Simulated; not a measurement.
**GeNH3 (triplet): one geometry, many settings**

What do other methods and options give for GeNH3 (triplet) at this geometry, and how long do they take?

Method: the settings change from run to run; program: unnamed code, Gaussian basis.

27 further runs of the same task are left out: 12 that didn't finish, 15 set aside as unsound or not needed.

### Step 1. The system

The geometry is a PBE0/def2-TZVP stationary point (not a proven minimum). No spin-orbit coupling is included. The filled d shell of Ge may be among the frozen orbitals whatever the setting's name suggests; the logs give the count.

5 atoms, charge 0, spin multiplicity 3.

Atoms are counted from 1 here; the program's logs count them from 0.

Bond lengths: Ge1–N2 1.865 Å, Ge1–H3 1.554 Å, Ge1–H4 1.554 Å, N2–H5 1.023 Å. Angles: N2–Ge1–H3 104.9°, N2–Ge1–H4 104.9°, H3–Ge1–H4 108.3°, Ge1–N2–H5 114.1°.

### Step 2. HF/6-31G*

File in.yaml:

```yaml
crystal:
  periodic: [false, false, false]
  atoms:
    - {symbol: Ge, position_ang: [-0.047913, 0.000000, 0.304305]}
    - {symbol: N, position_ang: [0.195038, 0.000001, -1.544631]}
    - {symbol: H, position_ang: [0.709871, -1.259522, 0.807100]}
    - {symbol: H, position_ang: [0.709872, 1.259520, 0.807101]}
    - {symbol: H, position_ang: [-0.677115, 0.000001, -2.080067]}
basis:
  gaussian: {orbitals: "6-31G*"}
magnetization: {spin_polarized: true, initial_magnetization: 2}
hamiltonian: {xc: hf}
output: {orbitals: {seedname: orbitals}}
```

On the command line:

```console
$ dft run in.yaml --threads 1 --pin off --events-out ev --progress --plain --max-ram 2393MiB
```

The log of the run:

```text
Functional definition: HF
  name "HF"
  cite "Fock, Z. Phys. 61, 126 (1930) doi:10.1007/BF01340294"
  parent pbe
  exchange = exact_x
  correlation = 0
542 factors; integrals over basis functions are off by at most 6.9e-4 eV
mean field evaluation 1: about -57990.3286 eV, gradient 1.6e1 eV
mean field evaluation 2: about -57990.3454 eV, gradient 1.6e1 eV
mean field evaluation 4: about -57992.4331 eV, gradient 2.6e0 eV
mean field evaluation 8: about -57992.5485 eV, gradient 2.3e-1 eV
mean field -57992.55025843 eV, -2131.1869132350 hartree, gradient 2.2e-5 eV, S^2 2.020145; 0 other end points of the search recorded, 0 dependent functions left out
reference -57992.55025843 eV, -2131.1869132350 hartree; 22, 20 occupied and 34, 36 virtual orbitals, 542 factors
Total energy: -57992.55025843 eV, -2131.1869132350 hartree
```

Run time: 1.1 s. Hardware: 1 thread of Arm Neoverse V2, shared host.

From the report: ⟨S²⟩ of the determinant 2.020 (pure triplet: 2.00).

### Step 3. CASSCF(6,5)/STO-3G

in.yaml: that of step 2 with these lines changed.

```diff
@@ -9,5 +9,4 @@
 basis:
-  gaussian: {orbitals: "6-31G*"}
-magnetization: {spin_polarized: true, initial_magnetization: 2}
-hamiltonian: {xc: hf}
-output: {orbitals: {seedname: orbitals}}
+  gaussian: {orbitals: STO-3G}
+magnetization: {spin_polarized: false, initial_magnetization: 2}
+correlation: {active_space: {window: {electrons: 6, orbitals: 5}}}
```

Launched as before.

The log of the run, shortened:

```text
Functional definition: HF
  name "HF"
  cite "Fock, Z. Phys. 61, 126 (1930) doi:10.1007/BF01340294"
  parent pbe
[...]
285 factors; integrals over basis functions are off by at most 2.8e-5 eV
[...]
mean field -57338.60208345 eV, -2107.1547610663 hartree, gradient 9.1e-7 eV, S^2 2.000000; 0 other end points of the search recorded, 0 dependent functions left out
reference -57338.60208345 eV, -2107.1547610663 hartree; 22, 20 occupied and 4, 6 virtual orbitals, 285 factors
state -57339.20538714 eV, -2107.1769320679 hartree
[...]
Total energy: -57339.20538714 eV, -2107.1769320679 hartree
```

Wall time 0.73 s (1 thread of Arm Neoverse V2, shared host).

From the report: 100 determinants; active occupations 2.00, 1.98, 1.00, 1.00, 0.03.

### Step 4. CCSD/6-31G

in.yaml: that of step 3 with these lines changed.

```diff
@@ -9,4 +9,6 @@
 basis:
-  gaussian: {orbitals: STO-3G}
+  gaussian: {orbitals: 6-31G}
 magnetization: {spin_polarized: false, initial_magnetization: 2}
-correlation: {active_space: {window: {electrons: 6, orbitals: 5}}}
+hamiltonian: {xc: {name: PBE}}
+correlation: {method: ccsd, electrons: valence}
+scf: {lower_state_search: off}
```

Same command.

The log of the run, shortened:

```text
Functional definition: PBE
  name "PBE"
  cite "Perdew, Burke & Ernzerhof, Phys. Rev. Lett. 77, 3865 (1996) doi:10.1103/PhysRevLett.77.3865"
  parent pbe
[...]
480 factors; integrals over basis functions are off by at most 4.0e-4 eV
[...]
mean field -58033.17194632 eV, -2132.6797327304 hartree, gradient 5.7e-7 eV, S^2 2.000000; 0 other end points of the search recorded, 0 dependent functions left out
10 core orbitals not correlated: weight in the atoms' cores, before any rotation towards them, 1.000 or more for the frozen orbitals, at most 0.000 for the correlated occupied ones
reference -57989.39313020 eV, -2131.0708909125 hartree; 12, 10 occupied and 22, 24 virtual orbitals, 480 factors
second order -8.54187335 eV of doubles, -0.61475057 eV of singles
cycle   1  -8.60961562 eV  change    5.4e-1 eV  update   8.4e-2
[...]
cycle  11  -9.03403128 eV  change   -2.6e-5 eV  update   8.8e-6
Total energy: -57998.42716148 eV, -2131.4028854386 hartree
Checks for a lower state left out: stability, starts, cluster_reference, orbital_swaps, neighbouring_geometries, increment
```

Wall time 1.4 s (1 thread of Arm Neoverse V2, shared host).

From the report: correlation -9.0340 eV; T1 0.024; largest double amplitude 0.03. The orbitals are Kohn-Sham ones, so correlation energy and T1 don't compare with those on Hartree-Fock orbitals.

### Step 5. HF/def2-SVP

in.yaml: that of step 4 with these lines changed.

```diff
@@ -9,6 +9,6 @@
 basis:
-  gaussian: {orbitals: 6-31G}
+  gaussian: {orbitals: def2-SVP}
 magnetization: {spin_polarized: false, initial_magnetization: 2}
-hamiltonian: {xc: {name: PBE}}
-correlation: {method: ccsd, electrons: valence}
+hamiltonian: {xc: hf}
 scf: {lower_state_search: off}
+output: {forces: true, orbitals: {seedname: orbitals}}
```

Same command.

The log of the run, shortened:

```text
Functional definition: HF
  name "HF"
  cite "Fock, Z. Phys. 61, 126 (1930) doi:10.1007/BF01340294"
  parent pbe
[...]
610 factors; integrals over basis functions are off by at most 1.3e-3 eV
[...]
mean field -57991.99955726 eV, -2131.1666753401 hartree, gradient 1.9e-6 eV, S^2 2.000000; 0 other end points of the search recorded, 0 dependent functions left out
[...]
reference -57991.99955726 eV, -2131.1666753401 hartree; 22, 20 occupied and 39, 41 virtual orbitals, 610 factors
Total energy: -57991.99955726 eV, -2131.1666753401 hartree
Atom 0 at    -0.047913     0.000000     0.304305 Å, force     0.658550    -0.000000     0.075325 eV/Å
Atom 1 at     0.195038     0.000001    -1.544631 Å, force    -0.610414     0.000000    -0.310000 eV/Å
Atom 2 at     0.709871    -1.259522     0.807100 Å, force    -0.246938     0.149206     0.014586 eV/Å
Atom 3 at     0.709872     1.259520     0.807101 Å, force    -0.246938    -0.149206     0.014586 eV/Å
Atom 4 at    -0.677115     0.000001    -2.080067 Å, force     0.445741    -0.000000     0.205502 eV/Å
Dipole moment:    -0.378974     0.000000     0.102667 e Å
Checks for a lower state left out: stability, starts, cluster_reference, orbital_swaps, neighbouring_geometries, increment
```

It took 0.82 s on 1 thread of Arm Neoverse V2, shared host.

### Step 6. CCSD on UHF/cc-pVDZ

in.yaml: that of step 5 with these lines changed.

```diff
@@ -9,6 +9,5 @@
 basis:
-  gaussian: {orbitals: def2-SVP}
-magnetization: {spin_polarized: false, initial_magnetization: 2}
-hamiltonian: {xc: hf}
-scf: {lower_state_search: off}
-output: {forces: true, orbitals: {seedname: orbitals}}
+  gaussian: {orbitals: cc-pVDZ}
+magnetization: {spin_polarized: true, initial_magnetization: 2}
+correlation: {method: ccsd, electrons: outside_noble_gas}
+accuracy: high
```

Same command.

The log of the run, shortened:

```text
Functional definition: HF
  name "HF"
  cite "Fock, Z. Phys. 61, 126 (1930) doi:10.1007/BF01340294"
  parent pbe
[...]
1222 factors; integrals over basis functions are off by at most 4.4e-9 eV
[...]
mean field -57999.79889569 eV, -2131.4532957409 hartree, gradient 1.9e-8 eV, S^2 2.020584; 1 other end points of the search recorded, 0 dependent functions left out
determinant -57999.79889569 eV, -2131.4532957409 hartree, with singles and doubles -58006.66288627 eV, -2131.7055427423 hartree
determinant -57998.14551599 eV, -2131.3925351575 hartree, with singles and doubles -58004.91027629 eV, -2131.6411355132 hartree
15 core orbitals not correlated: weight in the atoms' cores, before any rotation towards them, 0.997 or more for the frozen orbitals, at most 0.002 for the correlated occupied ones
reference -57999.79889569 eV, -2131.4532957409 hartree; 7, 5 occupied and 34, 36 virtual orbitals, 1222 factors
second order -5.90802973 eV of doubles, -0.00000000 eV of singles
cycle   1  -6.86418958 eV  change   -2.0e-4 eV  update   1.3e-3
[...]
cycle  20  -6.86497463 eV  change  -4.8e-10 eV  update  6.2e-10
Total energy: -58006.66387032 eV, -2131.7055789055 hartree
```

It took 4.8 s on 1 thread of Arm Neoverse V2, shared host.

From the report: ⟨S²⟩ of the determinant 2.021 (pure triplet: 2.00); correlation -6.8650 eV; T1 0.021; largest double amplitude 0.03.

### Step 7. CCSD/cc-pVDZ

in.yaml: that of step 6 with these lines changed.

```diff
@@ -11,3 +11,5 @@
 magnetization: {spin_polarized: true, initial_magnetization: 2}
+hamiltonian: {xc: {name: B3LYP}}
 correlation: {method: ccsd, electrons: outside_noble_gas}
 accuracy: high
+output: {forces: true}
```

Launched as before.

The log of the run, shortened:

```text
Functional definition: B3LYP
  name "B3LYP"
  cite "Stephens, Devlin, Chabalowski & Frisch, J. Phys. Chem. 98, 11623 (1994) doi:10.1021/j100096a001"
  cite "Becke, Phys. Rev. A 38, 3098 (1988) doi:10.1103/PhysRevA.38.3098"
  cite "Lee, Yang & Parr, Phys. Rev. B 37, 785 (1988) doi:10.1103/PhysRevB.37.785"
  cite "Vosko, Wilk & Nusair, Can. J. Phys. 58, 1200 (1980) doi:10.1139/p80-159"
[...]
1222 factors; integrals over basis functions are off by at most 4.4e-9 eV
[...]
mean field -58054.50276368 eV, -2133.4636258098 hartree, gradient 3.7e-8 eV, S^2 2.007193; 1 other end points of the search recorded, 0 dependent functions left out
15 core orbitals not correlated: weight in the atoms' cores, before any rotation towards them, 0.997 or more for the frozen orbitals, at most 0.002 for the correlated occupied ones
reference -57999.10526305 eV, -2131.4278052116 hartree; 7, 5 occupied and 34, 36 virtual orbitals, 1222 factors
second order -6.39641168 eV of doubles, -0.34280090 eV of singles
cycle   1  -7.04750869 eV  change   -3.1e-1 eV  update   7.4e-2
[...]
cycle  24  -7.34754244 eV  change  -5.5e-10 eV  update   1.3e-9
[...]
Total energy: -58006.45280549 eV, -2131.6978224160 hartree
Atom 0 at    -0.047913     0.000000     0.304305 Å, force    -0.067930    -0.000000     0.519943 eV/Å
Atom 1 at     0.195038     0.000001    -1.544631 Å, force     0.472269     0.000000    -0.391930 eV/Å
Atom 2 at     0.709871    -1.259522     0.807100 Å, force     0.009750    -0.043800     0.058353 eV/Å
Atom 3 at     0.709872     1.259520     0.807101 Å, force     0.009750     0.043800     0.058353 eV/Å
Atom 4 at    -0.677115     0.000001    -2.080067 Å, force    -0.423838     0.000000    -0.244720 eV/Å
Dipole moment:    -0.309269     0.000000     0.013443 e Å
```

It took 21 s on 1 thread of Arm Neoverse V2, shared host.

From the report: ⟨S²⟩ of the determinant 2.007 (pure triplet: 2.00); correlation -7.3475 eV; T1 0.022; largest double amplitude 0.03. The orbitals are Kohn-Sham ones, so correlation energy and T1 don't compare with those on Hartree-Fock orbitals.

### Step 8. The runs in one table

Where basis and cores are those of an earlier UCCSDT(Q)/cc-pVDZ run (-58006.8814 eV), and the state is the same kind, the miss against it is given.

| level | correlated | functions | energy (eV) | from UCCSDT(Q) (meV) | time |
| --- | --- | --- | --- | --- | --- |
| HF/6-31G* |  | 56 | -57992.5503 |  | 1.1 s |
| CASSCF(6,5)/STO-3G |  | 26 | -57339.2054 |  | 0.73 s |
| CCSD/6-31G (on PBE orbitals) | valence | 44 | -57998.4272 |  | 1.4 s |
| HF/def2-SVP |  | 61 | -57991.9996 |  | 0.82 s |
| CCSD on UHF/cc-pVDZ | outside noble gas | 56 | -58006.6639 | 217.5 | 4.8 s |
| CCSD/cc-pVDZ (on B3LYP orbitals) | outside noble gas | 56 | -58006.4528 | 428.6 | 21 s |

### Step 9. What came out

```
quantity                                   value
    runs                                       6
quickest              CASSCF(6,5)/STO-3G, 0.73 s
 slowest  CCSD/cc-pVDZ (on B3LYP orbitals), 21 s
```

Total energies in different bases, with other cores or another treatment of relativity can't be set against each other. CCSD/cc-pVDZ (on B3LYP orbitals) took 29 times as long as CASSCF(6,5)/STO-3G; the jobs differ in more than the method. Among the correlated runs with a miss given, it spans +217 to +429 meV. Cores frozen from Kohn-Sham orbitals shift the total energy.
